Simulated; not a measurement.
# GaCuSe2: properties at the relaxed cell, part 4 of 4

Aim: for GaCuSe2, relax it again with other functionals.

DFT PBE, scalar-relativistic, plane waves, PAW. Steps at another level of theory say so in their titles or inputs.

## (5) The cell under r2SCAN

File input.yaml:

```yaml
crystal:
  lattice:
    - [-2.8361272938, 2.8361272938, 5.6303263311]
    - [2.8361272938, -2.8361272938, 5.6303263311]
    - [2.8361272938, 2.8361272938, -5.6303263311]
  atoms:
    - { symbol: Ga, position: [0.5, 0.5, 0.0] }
    - { symbol: Ga, position: [0.25, 0.75, 0.5] }
    - { symbol: Cu, position: [0.0, 0.0, 0.0] }
    - { symbol: Cu, position: [0.75, 0.25, 0.5] }
    - { symbol: Se, position: [0.375, 0.3687910477, 0.4937910477] }
    - { symbol: Se, position: [0.6312089523, 0.125, 1.0062089523] }
    - { symbol: Se, position: [0.875, 0.8812089523, 0.5062089523] }
    - { symbol: Se, position: [0.1187910477, 0.625, -0.0062089523] }
basis:
  ecutwfc: 500
kpoints:
  mp_grid: { grid: [10, 10, 10] }
hamiltonian:
  xc: r2scan
scf:
  occupations: { method: gaussian, width: 0.1 }
output:
  forces: true
  stress: true
  eigenvalues: true
relax:
  adjacent_minimum: "off"
  f_tol: 0.005
  max_steps: 50
  cell: { stress_tol: 0.05 }
```

Launch:

```
> dft run input.yaml --threads 4 --pin off --max-ram 10240MiB --backend cpu --events-out ev --progress --plain --runs-dir out
```

Log:

```text
Warning: RAYON_NUM_THREADS=4 ignored (pool sized by the plan → 4); use --threads N
Engine: dft, x86_64-unknown-linux-gnu
Pseudopotentials: kind: paw
Pseudopotential: Ga, paw, valence charge 13, recommended cutoff 500 eV (meta_gga), Ga.paw
Pseudopotential: Cu, paw, valence charge 19, recommended cutoff 500 eV (meta_gga), Cu.paw
Pseudopotential: Se, paw, valence charge 16, recommended cutoff 500 eV (meta_gga), Se.paw
Functional definition: r2SCAN
  parameter k0 = 0.174
  parameter k1 = 0.065
  parameter a1 = 4.9479
  exchange = r2scan_x(k0 = k0, k1 = k1, a1 = a1)
  correlation = r2scan_c
Crystal: 8 atoms, lattice volume = 181.153 Å³
Basis set: ecut = 500 eV, 4589 PW (Γ), exchange–correlation on 216×216×216 points (64 copies of the dense FFT grid, shifted against one another)
Bands: 77, of which v1, the nominal top of the filled ones, is band 64 counted from 1 (63 counted from 0)
Symmetry: 8 space group operations
Space group: I-42d (ITA 122), of the structure as read, at distance tolerance 5.7e-5 Å
k-points: 102 of 1000 (time reversal used)
Non-local potential: Ga, projectors of the file, l = 0: 2, l = 1: 2, l = 2: 3, l = 3: 1
Non-local potential: Cu, projectors of the file, l = 0: 3, l = 1: 2, l = 2: 3, l = 3: 1
Non-local potential: Se, projectors of the file, l = 0: 2, l = 1: 2, l = 2: 3, l = 3: 1
PAW form: soft (Blöchl's): semilocal exchange-correlation on the pseudo side does not see the compensation charge
PAW frozen core: Ga, regenerated for the run's functional (the file was generated under x = pbe(κ = 0.804, μ = 0.2195149727645171), c = pbe(β = 0.06672455060314922))
PAW frozen core: Cu, regenerated for the run's functional (the file was generated under x = pbe(κ = 0.804, μ = 0.2195149727645171), c = pbe(β = 0.06672455060314922))
PAW frozen core: Se, regenerated for the run's functional (the file was generated under x = pbe(κ = 0.804, μ = 0.2195149727645171), c = pbe(β = 0.06672455060314922))
PAW one-centre angular grid: Ga, 590 points (default); XC on 160 Gauss nodes
PAW one-centre angular grid: Cu, 590 points (default); XC on 160 Gauss nodes
PAW one-centre angular grid: Se, 590 points (default); XC on 160 Gauss nodes
Initial density: superposition of atomic densities (neutral atoms: chi_scale 0, normalization atom), corrected by the library's trained network
Initial wavefunctions: pseudopotential atomic-orbital guess
Functional: x = r2scan, c = r2scan; τ floored in thin density (d = 2e-4 eV/Å³)
SCF iter   1: F=—  HF=-42760.108243 eV  |F-HF|=—  |Δ(HF+E_count)|=         —  Δρ=2.06e-2  dr2=4.72e-1  dr2_τ=1.41e-2  ethr=1.77e-3  ⟨swp⟩=5.2  Hψ=26194  notcnv=0  defer=136
preconditioner: auto → Resta (q_TF=auto, 2.575 Å⁻¹)  ε∞=4.3  [insulator: Δε(μ)=0.538 eV  Ē_g=12.811 eV  σ=0.100 eV  W_gap=1.00  n_scr=60 (ndim 8)  ℏωp=23.4 eV  f_vac=0.136  D(μ)=0.00/eV (n_scr^D=0)  ε∞_Penn≈4.3]
SCF iter   2: F=—  HF=-42760.136093 eV  |F-HF|=—  |Δ(HF+E_count)|=   2.78e-2  Δρ=1.54e-2  dr2=2.64e-1  dr2_τ=3.14e-3  ethr=3.68e-4  ⟨swp⟩=2.0  Hψ=16208  notcnv=0  defer=724
SCF iter   3: F=—  HF=-42760.064510 eV  |F-HF|=—  |Δ(HF+E_count)|=   7.16e-2  Δρ=5.36e-3  dr2=3.54e-2  dr2_τ=2.18e-4  ethr=2.06e-4  ⟨swp⟩=2.0  Hψ=14259  notcnv=0  defer=724
SCF iter   4: F=—  HF=-42760.060394 eV  |F-HF|=—  |Δ(HF+E_count)|=   4.12e-3  Δρ=1.06e-3  dr2=1.17e-3  dr2_τ=2.73e-5  ethr=2.76e-5  ⟨swp⟩=1.8  Hψ=9316  notcnv=0  defer=724
SCF iter   5: F=—  HF=-42760.060363 eV  |F-HF|=—  |Δ(HF+E_count)|=   3.12e-5  Δρ=5.59e-4  dr2=4.39e-4  dr2_τ=4.51e-6  ethr=9.15e-7  ⟨swp⟩=2.0  Hψ=10801  notcnv=0  defer=724
SCF iter   6: F=—  HF=-42760.060528 eV  |F-HF|=—  |Δ(HF+E_count)|=   1.65e-4  Δρ=1.72e-4  dr2=3.28e-5  dr2_τ=1.63e-6  ethr=3.43e-7  ⟨swp⟩=2.0  Hψ=9293  notcnv=0  defer=724
SCF iter   7: F=—  HF=-42760.060509 eV  |F-HF|=—  |Δ(HF+E_count)|=   1.91e-5  Δρ=1.55e-4  dr2=3.53e-5  dr2_τ=1.07e-7  ethr=2.56e-8  ⟨swp⟩=2.0  Hψ=12841  notcnv=0  defer=724
SCF iter   8: F=—  HF=-42760.060508 eV  |F-HF|=—  |Δ(HF+E_count)|=   5.82e-7  Δρ=1.57e-5  dr2=4.93e-7  dr2_τ=1.50e-8  ethr=2.56e-8  ⟨swp⟩=2.0  Hψ=9147  notcnv=0  defer=724
SCF iter   9: F=-42760.060508 eV  HF=-42760.060508 eV  |F-HF|=1.59e-8  |Δ(HF+E_count)|=   1.85e-7  Δρ=4.56e-6  dr2=5.52e-8  dr2_τ=9.30e-10  ethr=7.81e-11  ⟨swp⟩=9.2  Hψ=37868  notcnv=0
SCF 1 converged in 9 iterations: F = -42760.060508 eV  dr2 = 5.52e-8
relax step   1: F+E_penalty+E_count = -42760.06050847 eV  Δ(F+E_penalty+E_count) = +0.000e0 eV  max|allowed force component| = 1.708e-1 eV/Å  Δτ_max = 0.0000 Å  P = -2.467 GPa  Ω = 181.153 Å³  (9 SCF iters, dr2 threshold 1.00e-7 eV, accepted)
Crystal: 8 atoms, lattice volume = 175.439 Å³
Basis set: ecut = 500 eV, 4453 PW (Γ), exchange–correlation on 216×216×216 points (64 copies of the dense FFT grid, shifted against one another)
Initial density: handed on by an earlier stage of this run
Initial wavefunctions: those handed on with the density
iter 1 solved again at ethr=5.25e-6 eV; its pass at ethr=3.10e-3 eV (dr2=6.72e-3 eV) is discarded
SCF iter   1: F=—  HF=-42760.062882 eV  |F-HF|=—  |Δ(HF+E_count)|=         —  Δρ=2.23e-3  dr2=6.81e-3  dr2_τ=3.00e-2  ethr=5.25e-6  ⟨swp⟩=2.0  Hψ=34952  notcnv=0
preconditioner: auto → Resta (q_TF=auto, 2.589 Å⁻¹)  ε∞=4.4  [insulator: Δε(μ)=0.498 eV  Ē_g=12.842 eV  σ=0.100 eV  W_gap=1.00  n_scr=60 (ndim 8)  ℏωp=23.8 eV  f_vac=0.125  D(μ)=0.00/eV (n_scr^D=0)  ε∞_Penn≈4.4]
SCF iter   2: F=—  HF=-42760.119345 eV  |F-HF|=—  |Δ(HF+E_count)|=   5.65e-2  Δρ=2.00e-3  dr2=5.05e-3  dr2_τ=5.17e-5  ethr=5.25e-6  ⟨swp⟩=2.0  Hψ=15709  notcnv=0
SCF iter   3: F=—  HF=-42760.118517 eV  |F-HF|=—  |Δ(HF+E_count)|=   8.28e-4  Δρ=8.60e-4  dr2=1.08e-3  dr2_τ=1.32e-5  ethr=3.94e-6  ⟨swp⟩=2.0  Hψ=9568  notcnv=0
SCF iter   4: F=—  HF=-42760.118517 eV  |F-HF|=—  |Δ(HF+E_count)|=   1.32e-7  Δρ=4.30e-4  dr2=3.37e-4  dr2_τ=5.82e-6  ethr=8.45e-7  ⟨swp⟩=2.0  Hψ=9661  notcnv=0
SCF iter   5: F=—  HF=-42760.118548 eV  |F-HF|=—  |Δ(HF+E_count)|=   3.07e-5  Δρ=1.40e-4  dr2=3.36e-5  dr2_τ=4.61e-7  ethr=2.63e-7  ⟨swp⟩=2.0  Hψ=11526  notcnv=0
SCF iter   6: F=—  HF=-42760.118553 eV  |F-HF|=—  |Δ(HF+E_count)|=   5.07e-6  Δρ=7.67e-5  dr2=8.63e-6  dr2_τ=1.18e-7  ethr=2.62e-8  ⟨swp⟩=2.0  Hψ=10706  notcnv=0
SCF iter   7: F=—  HF=-42760.118555 eV  |F-HF|=—  |Δ(HF+E_count)|=   1.74e-6  Δρ=5.10e-5  dr2=2.53e-6  dr2_τ=3.62e-8  ethr=6.74e-9  ⟨swp⟩=2.0  Hψ=11108  notcnv=0
SCF iter   8: F=-42760.118554 eV  HF=-42760.118554 eV  |F-HF|=2.73e-7  |Δ(HF+E_count)|=   1.07e-7  Δρ=2.41e-5  dr2=6.32e-7  dr2_τ=4.20e-9  ethr=6.25e-10  ⟨swp⟩=5.1  Hψ=32946  notcnv=0
SCF 2 converged in 8 iterations: F = -42760.118554 eV  dr2 = 6.32e-7
relax step   2: F+E_penalty+E_count = -42760.11855418 eV  Δ(F+E_penalty+E_count) = -5.805e-2 eV  max|allowed force component| = 1.778e-2 eV/Å  Δτ_max = 0.0168 Å  P = -0.345 GPa  Ω = 175.439 Å³  energy of the carried Pulay correction = +1.306e-3 eV  (8 SCF iters, dr2 threshold 8.00e-7 eV, accepted)
Crystal: 8 atoms, lattice volume = 174.513 Å³
Basis set: ecut = 500 eV, 4437 PW (Γ), exchange–correlation on 216×216×216 points (64 copies of the dense FFT grid, shifted against one another)
iter 1 solved again at ethr=4.43e-7 eV; its pass at ethr=3.10e-3 eV (dr2=5.67e-4 eV) is discarded
SCF iter   1: F=—  HF=-42760.118260 eV  |F-HF|=—  |Δ(HF+E_count)|=         —  Δρ=7.33e-4  dr2=5.90e-4  dr2_τ=8.93e-4  ethr=4.43e-7  ⟨swp⟩=2.0  Hψ=32122  notcnv=0
preconditioner: auto → Resta (q_TF=auto, 2.591 Å⁻¹)  ε∞=4.4  [insulator: Δε(μ)=0.555 eV  Ē_g=12.856 eV  σ=0.100 eV  W_gap=1.00  n_scr=60 (ndim 8)  ℏωp=23.9 eV  f_vac=0.127  D(μ)=0.00/eV (n_scr^D=0)  ε∞_Penn≈4.4]
SCF iter   2: F=—  HF=-42760.120025 eV  |F-HF|=—  |Δ(HF+E_count)|=   1.76e-3  Δρ=6.33e-4  dr2=4.55e-4  dr2_τ=4.00e-6  ethr=4.43e-7  ⟨swp⟩=2.0  Hψ=14382  notcnv=0
SCF iter   3: F=—  HF=-42760.119908 eV  |F-HF|=—  |Δ(HF+E_count)|=   1.16e-4  Δρ=1.56e-4  dr2=3.84e-5  dr2_τ=5.16e-7  ethr=3.56e-7  ⟨swp⟩=2.0  Hψ=14178  notcnv=0
SCF iter   4: F=—  HF=-42760.119892 eV  |F-HF|=—  |Δ(HF+E_count)|=   1.65e-5  Δρ=7.31e-5  dr2=1.01e-5  dr2_τ=2.61e-7  ethr=3.00e-8  ⟨swp⟩=2.0  Hψ=10580  notcnv=0
SCF iter   5: F=—  HF=-42760.119893 eV  |F-HF|=—  |Δ(HF+E_count)|=   1.41e-6  Δρ=2.48e-5  dr2=1.50e-6  dr2_τ=1.46e-8  ethr=7.91e-9  ⟨swp⟩=2.2  Hψ=11985  notcnv=0
SCF iter   6: F=-42760.119893 eV  HF=-42760.119894 eV  |F-HF|=1.58e-7  |Δ(HF+E_count)|=   2.19e-7  Δρ=1.02e-5  dr2=2.65e-7  dr2_τ=4.19e-9  ethr=3.32e-10  ⟨swp⟩=5.1  Hψ=31381  notcnv=0
SCF 3 converged in 6 iterations: F = -42760.119893 eV  dr2 = 2.65e-7
relax step   3: F+E_penalty+E_count = -42760.11989347 eV  Δ(F+E_penalty+E_count) = -1.339e-3 eV  max|allowed force component| = 5.444e-3 eV/Å  Δτ_max = 0.0018 Å  P = +0.016 GPa  Ω = 174.513 Å³  energy of the carried Pulay correction = +1.522e-3 eV  (6 SCF iters, dr2 threshold 4.25e-7 eV, accepted)
[... 10 lines left out ...]
relax step   4: F+E_penalty+E_count = -42760.11989397 eV  Δ(F+E_penalty+E_count) = -5.036e-7 eV  max|allowed force component| = 4.502e-4 eV/Å  Δτ_max = 0.0005 Å  P = -0.001 GPa  Ω = 174.547 Å³  energy of the carried Pulay correction = +1.514e-3 eV  (6 SCF iters, dr2 threshold 1.85e-9 eV, accepted)
Basis set: ecut = 500 eV, 4437 PW (Γ), exchange–correlation on 200×200×200 points (64 copies of the dense FFT grid, shifted against one another)
Initial wavefunctions: pseudopotential atomic-orbital guess (no wavefunctions were taken with the density)
iter 1 solved again at ethr=9.71e-8 eV; its pass at ethr=3.10e-3 eV (dr2=1.24e-4 eV) is discarded
SCF iter   1: F=—  HF=-42760.118577 eV  |F-HF|=—  |Δ(HF+E_count)|=         —  Δρ=4.45e-5  dr2=1.10e-6  dr2_τ=1.23e-6  ethr=9.71e-8  ⟨swp⟩=3.1  Hψ=48217  notcnv=0
SCF iter   2: F=—  HF=-42760.118561 eV  |F-HF|=—  |Δ(HF+E_count)|=   1.66e-5  Δρ=5.49e-5  dr2=2.86e-6  dr2_τ=1.02e-7  ethr=8.56e-10  ⟨swp⟩=2.0  Hψ=14382  notcnv=0
SCF iter   3: F=—  HF=-42760.118561 eV  |F-HF|=—  |Δ(HF+E_count)|=   5.58e-7  Δρ=3.85e-5  dr2=1.59e-6  dr2_τ=3.12e-8  ethr=8.56e-10  ⟨swp⟩=2.0  Hψ=14382  notcnv=0
SCF iter   4: F=—  HF=-42760.118561 eV  |F-HF|=—  |Δ(HF+E_count)|=   4.94e-7  Δρ=5.64e-6  dr2=3.61e-8  dr2_τ=1.19e-9  ethr=8.56e-10  ⟨swp⟩=2.0  Hψ=14382  notcnv=0
SCF iter   5: F=—  HF=-42760.118561 eV  |F-HF|=—  |Δ(HF+E_count)|=   1.28e-8  Δρ=2.79e-6  dr2=7.10e-9  dr2_τ=1.92e-10  ethr=2.82e-11  ⟨swp⟩=2.0  Hψ=14129  notcnv=0
SCF iter   6: F=—  HF=-42760.118561 eV  |F-HF|=—  |Δ(HF+E_count)|=   6.75e-9  Δρ=7.99e-7  dr2=7.44e-10  dr2_τ=2.84e-11  ethr=5.55e-12  ⟨swp⟩=2.0  Hψ=11554  notcnv=0
SCF iter   7: F=-42760.118561 eV  HF=-42760.118561 eV  |F-HF|=0.00e0  |Δ(HF+E_count)|=  5.82e-11  Δρ=1.99e-7  dr2=5.12e-11  dr2_τ=3.18e-12  ethr=1.00e-12  ⟨swp⟩=3.0  Hψ=34864  notcnv=0
SCF 5 converged in 7 iterations: F = -42760.118561 eV  dr2 = 5.12e-11
relax step   5: F+E_penalty+E_count = -42760.11856070 eV  Δ(F+E_penalty+E_count) = +1.333e-3 eV  max|allowed force component| = 5.465e-4 eV/Å  Δτ_max = 0.0000 Å  P = -0.010 GPa  Ω = 174.547 Å³  stress off target by 1.10e-2 GPa  SCF on the basis re-selected at this cell (its energy is not comparable with the rows above)  (7 SCF iters)
basis re-selected at this cell: Δ(F+E_penalty+E_count) = +1.333e-3 eV, ΔP = -0.009 GPa vs the last step (what re-selecting the basis moved, of the pressure what is left beyond the Pulay correction that the steps carried, after the strain that the cell walked since its last selection, with what the two solves' SCF thresholds leave and, on support functions, any second-order correction that the steps lacked; it is no measure of the basis error at this ecutwfc). The dense FFT grid was sized anew with the basis: this SCF ran on 50×50×50 points, the steps before it on 54×54×54, so part of this shift can come from that change (see relax.cell in the input reference). This SCF's stress stands 1.10e-2 GPa from its target on what of the cell is left free (relax.cell.stress_tol is 5.00e-2 GPa) and its largest allowed force component is 5.47e-4 eV/Å (relax.f_tol is 5.00e-3 eV/Å): within both
SCF converged after 7 iterations
Free energy (F): -42760.118561 eV
Harris-Foulkes:  -42760.118561 eV  (|F-HF|=0.00e0)
Internal energy: -42760.118561 eV  (E = F + TS)
E sigma→0 (E₀):  -42760.118561 eV
Entropy (-TS):   -0.000000 eV (-0.000 meV/atom)
Fermi energy:    8.890999 eV
--- Per-component energies (eV) ---
  E_band       = -2741.939912
  E_kinetic    = 1305.399961
  E_local      = -24996.057952  (includes V_loc(G=0)·N_el)
  E_nonlocal   = -711.890852
  E_hartree    = 11723.665684
  E_xc         = -682.040995
  E_vxc        = -785.813421  (∫ρ·V_xc dr)
  E_paw        = -15086.300675  (= ΣΔE_a)
  E_vpaw       = -1045.041640  (= ΣTr[D̂ρ^β])
  E_aug_tail   = -0.000631  (compensation charges beyond the density's cutoff)
  E_vtau       = 44.133569  (kinetic-family band-sum trace: ∫τ·v_τ [+ j·A + Jᵃ·Aᵃ] dr)
  E_ewald      = -14303.925664
  E_core_change = -8.967437  (= ΣΔE_core)
  E_smearing   = -0.000000  (= −TS)
  E_closure    = -0.000000  (closes the sum)
  Σ components = -42760.118561   (vs F -42760.118561, Δ=0.00e0)
--- Forces (eV/Å), atoms counted from 1 ---
  atom   1  Ga    -0.00000000     0.00000000    -0.00000000
  atom   2  Ga     0.00000000     0.00000000    -0.00000000
  atom   3  Cu    -0.00000000    -0.00000000    -0.00000000
  atom   4  Cu    -0.00000000    -0.00000000    -0.00000000
  atom   5  Se    -0.00054654     0.00000000     0.00000000
  atom   6  Se    -0.00000000     0.00054654     0.00000000
  atom   7  Se     0.00054654     0.00000000     0.00000000
  atom   8  Se    -0.00000000    -0.00054654     0.00000000
  max |Σ_I F_I| component: 6.74e-17 eV/Å
--- Stress (GPa, compression-positive) ---
       -0.011042      -0.000000      -0.000000
       -0.000000      -0.011042       0.000000
       -0.000000       0.000000      -0.007906
  P = ⅓ Tr σ = -0.0100 GPa (-0.100 kbar)
--- Band table (eV; the first three rows and the last of 102) ---
  k-point 0: bands = ["-106.8235", "-106.8234", "-62.6935", "-62.6933", "-62.6725", "-62.6725", "-62.6724", "-62.6724", "-40.3251", "-40.3251", "-40.3251", "-40.3251", "-40.3250", "-40.3249", "-40.3246", "-40.3246", "-40.2658", "-40.2656", "-40.2656", "-40.2656", "-40.2366", "-40.2364", "-40.2361", "-40.2361", "-40.2242", "-40.2242", "-40.2241", "-40.2241", "-7.5601", "-7.5600", "-7.5600", "-7.3988", "-7.3829", "-7.3829", "-7.3317", "-7.3255", "-7.3229", "-7.3105", "-6.5959", "-4.9274", "-4.9274", "-4.9212", "0.6577", "2.0609", "3.4187", "3.7654", "3.7959", "4.1400", "4.1400", "4.8828", "4.8828", "5.2735", "5.2735", "5.3336", "6.5185", "6.5450", "6.6509", "6.9244", "6.9593", "6.9593", "7.0749", "8.4992", "8.4992", "8.6074", "9.1721", "10.7653", "11.0546", "12.8559", "12.8559", "13.2192", "13.7031", "13.7031", "13.7919", "14.0945", "15.5308", "15.5308", "15.6907"]
  k-point 1: bands = ["-106.8235", "-106.8235", "-62.6935", "-62.6933", "-62.6725", "-62.6725", "-62.6724", "-62.6724", "-40.3251", "-40.3251", "-40.3251", "-40.3251", "-40.3250", "-40.3248", "-40.3246", "-40.3246", "-40.2658", "-40.2656", "-40.2656", "-40.2656", "-40.2366", "-40.2364", "-40.2361", "-40.2361", "-40.2242", "-40.2242", "-40.2241", "-40.2241", "-7.5632", "-7.5619", "-7.5567", "-7.3990", "-7.3909", "-7.3834", "-7.3311", "-7.3250", "-7.3229", "-7.3108", "-6.5322", "-4.9732", "-4.9648", "-4.9200", "0.7076", "2.0304", "3.3375", "3.7101", "3.7890", "4.1777", "4.3707", "4.8463", "4.8923", "5.1412", "5.2784", "5.3640", "6.5448", "6.5767", "6.6725", "6.8170", "6.9162", "7.0903", "7.1135", "7.9440", "8.4678", "8.4737", "9.7640", "10.9273", "11.3691", "12.7505", "12.8184", "13.2601", "13.4465", "13.6031", "14.0626", "14.3805", "15.1655", "15.3731", "16.4591"]
  k-point 2: bands = ["-106.8235", "-106.8235", "-62.6935", "-62.6934", "-62.6724", "-62.6724", "-62.6724", "-62.6724", "-40.3252", "-40.3251", "-40.3251", "-40.3251", "-40.3249", "-40.3248", "-40.3246", "-40.3246", "-40.2657", "-40.2656", "-40.2656", "-40.2656", "-40.2365", "-40.2364", "-40.2362", "-40.2362", "-40.2242", "-40.2242", "-40.2241", "-40.2241", "-7.5706", "-7.5648", "-7.5491", "-7.4129", "-7.3968", "-7.3850", "-7.3296", "-7.3236", "-7.3228", "-7.3115", "-6.3553", "-5.0904", "-5.0569", "-4.9287", "0.8192", "1.8846", "3.1638", "3.7623", "3.8530", "4.1256", "4.6724", "4.8436", "4.9140", "4.9796", "5.2980", "5.4088", "6.5928", "6.6895", "6.7265", "6.7463", "6.8853", "7.2205", "7.2241", "7.4455", "8.1374", "8.3993", "10.3604", "11.0302", "12.0612", "12.5945", "12.9648", "13.0988", "13.3793", "13.8922", "14.1542", "14.4197", "15.4616", "15.8047", "17.2205"]
  k-point 101: bands = ["-106.8235", "-106.8235", "-62.6934", "-62.6934", "-62.6725", "-62.6725", "-62.6724", "-62.6724", "-40.3252", "-40.3252", "-40.3251", "-40.3251", "-40.3248", "-40.3248", "-40.3246", "-40.3246", "-40.2657", "-40.2657", "-40.2656", "-40.2656", "-40.2365", "-40.2365", "-40.2361", "-40.2361", "-40.2242", "-40.2242", "-40.2241", "-40.2241", "-7.5636", "-7.5636", "-7.5052", "-7.5052", "-7.3746", "-7.3746", "-7.3336", "-7.3336", "-7.3126", "-7.3126", "-5.8428", "-5.8428", "-4.9509", "-4.9509", "1.3505", "1.3505", "3.9097", "3.9097", "4.5465", "4.5465", "4.6941", "4.6941", "4.9397", "4.9397", "5.1641", "5.1641", "6.4670", "6.4670", "6.7050", "6.7050", "7.3632", "7.3632", "7.3900", "7.3900", "7.6994", "7.6994", "10.6176", "10.6176", "10.7796", "10.7796", "11.8192", "11.8192", "12.8116", "12.8116", "15.6828", "15.6828", "16.1533", "16.1533", "16.5674"]
--- Relaxed structure (4 steps of the walk, 4 accepted, 1 SCFs on fresh bases) ---
  F+E_penalty+E_count = -42760.11856070 eV   max|allowed force component| = 5.465e-4 eV/Å   (the final SCF, on the basis selected at the relaxed cell)
  cell:  # Å, volume = 174.5470 Å³
    - [-2.8041462332315725, 2.8041462332315725, 5.5494648922702075]
    - [2.8041462332315725, -2.8041462332315725, 5.5494648922702075]
    - [2.8041462332315725, 2.8041462332315725, -5.5494648922702075]
  atoms:
    - { symbol: Ga, position: [0.5000000000000001, 0.5000000000000001, 9.557065499630007e-21] }
    - { symbol: Ga, position: [0.2500000000000001, 0.75, 0.5] }
    - { symbol: Cu, position: [7.167799124723498e-21, 2.3892663749081025e-21, 9.557065499631635e-21] }
    - { symbol: Cu, position: [0.75, 0.2500000000000001, 0.5] }
    - { symbol: Se, position: [0.3750000000000001, 0.3713434957710697, 0.4963434957710696] }
    - { symbol: Se, position: [0.6286565042289304, 0.12500000000000006, 1.0036565042289305] }
    - { symbol: Se, position: [0.8750000000000002, 0.8786565042289305, 0.5036565042289305] }
    - { symbol: Se, position: [0.12134349577106968, 0.6250000000000001, -0.003656504228930435] }
```

It took 9.8 min on 4 threads of Intel Xeon at 2.50GHz (Skylake/Cascade Lake), shared host; peak memory 2.1 GiB.

The steps of the relaxation:

| step | energy from step 1 (eV/cell) | largest force component (eV/Å) | pressure (GPa) | volume (Å³) |
| --- | --- | --- | --- | --- |
| 1 | 0.0000 | 0.1708 | -2.47 | 181.15 |
| 2 | -0.0580 | 0.0178 | -0.34 | 175.44 |
| 3 | -0.0594 | 0.0054 | 0.02 | 174.51 |
| 4 | -0.0594 | 0.0004 | 0.00 | 174.55 |
| 5 | -0.0581 | 0.0005 | -0.01 | 174.55 |

Step 1 is the start. Step 5 repeats the geometry before it on a plane-wave basis chosen anew for that cell, so its energy need not be comparable with the rows above.

Lengths and angles in the start's conventional setting:

|  | before | after | change |
| --- | --- | --- | --- |
| a (Å) | 5.672 | 5.608 | -1.1 % |
| b (Å) | 5.672 | 5.608 | -1.1 % |
| c (Å) | 11.261 | 11.099 | -1.4 % |
| volume (Å³/atom) | 22.64 | 21.82 | -3.6 % |
| shortest distance (Å) | 2.430 | 2.408 | -0.9 % |
| space group (0.01 Å) | I-42d | I-42d | same |

Forces and stress were held to the start's 8 operations: a distortion of lower symmetry was not tested.

## (6) Relaxed cells side by side

Lengths are those of the vectors of the cell that was run.

| functional | a (Å) | b (Å) | c (Å) | volume (Å³/atom) | against the listed cell | gap on the mesh (eV) |
| --- | --- | --- | --- | --- | --- | --- |
| PBE | 6.913 | 6.913 | 6.913 | 22.64 | +4.1 % | 0.00 |
| PBEsol | 6.794 | 6.794 | 6.794 | 21.47 | -1.3 % | 0.12 |
| PBE+D3(BJ) | 6.817 | 6.817 | 6.817 | 21.73 | -0.1 % | 0.16 |
| LDA | 6.723 | 6.723 | 6.723 | 20.79 | -4.5 % | 0.17 |
| r2SCAN | 6.821 | 6.821 | 6.821 | 21.82 | +0.3 % | 0.56 |

## (7) What this shows

This closing draws on all 4 parts.

The volumes rise in the order LDA, PBEsol, PBE+D3(BJ), r2SCAN, PBE, over 8.9 %. PBE+D3(BJ) comes nearest to the reported cell (-0.1 %), which holds thermal expansion that these runs lack.
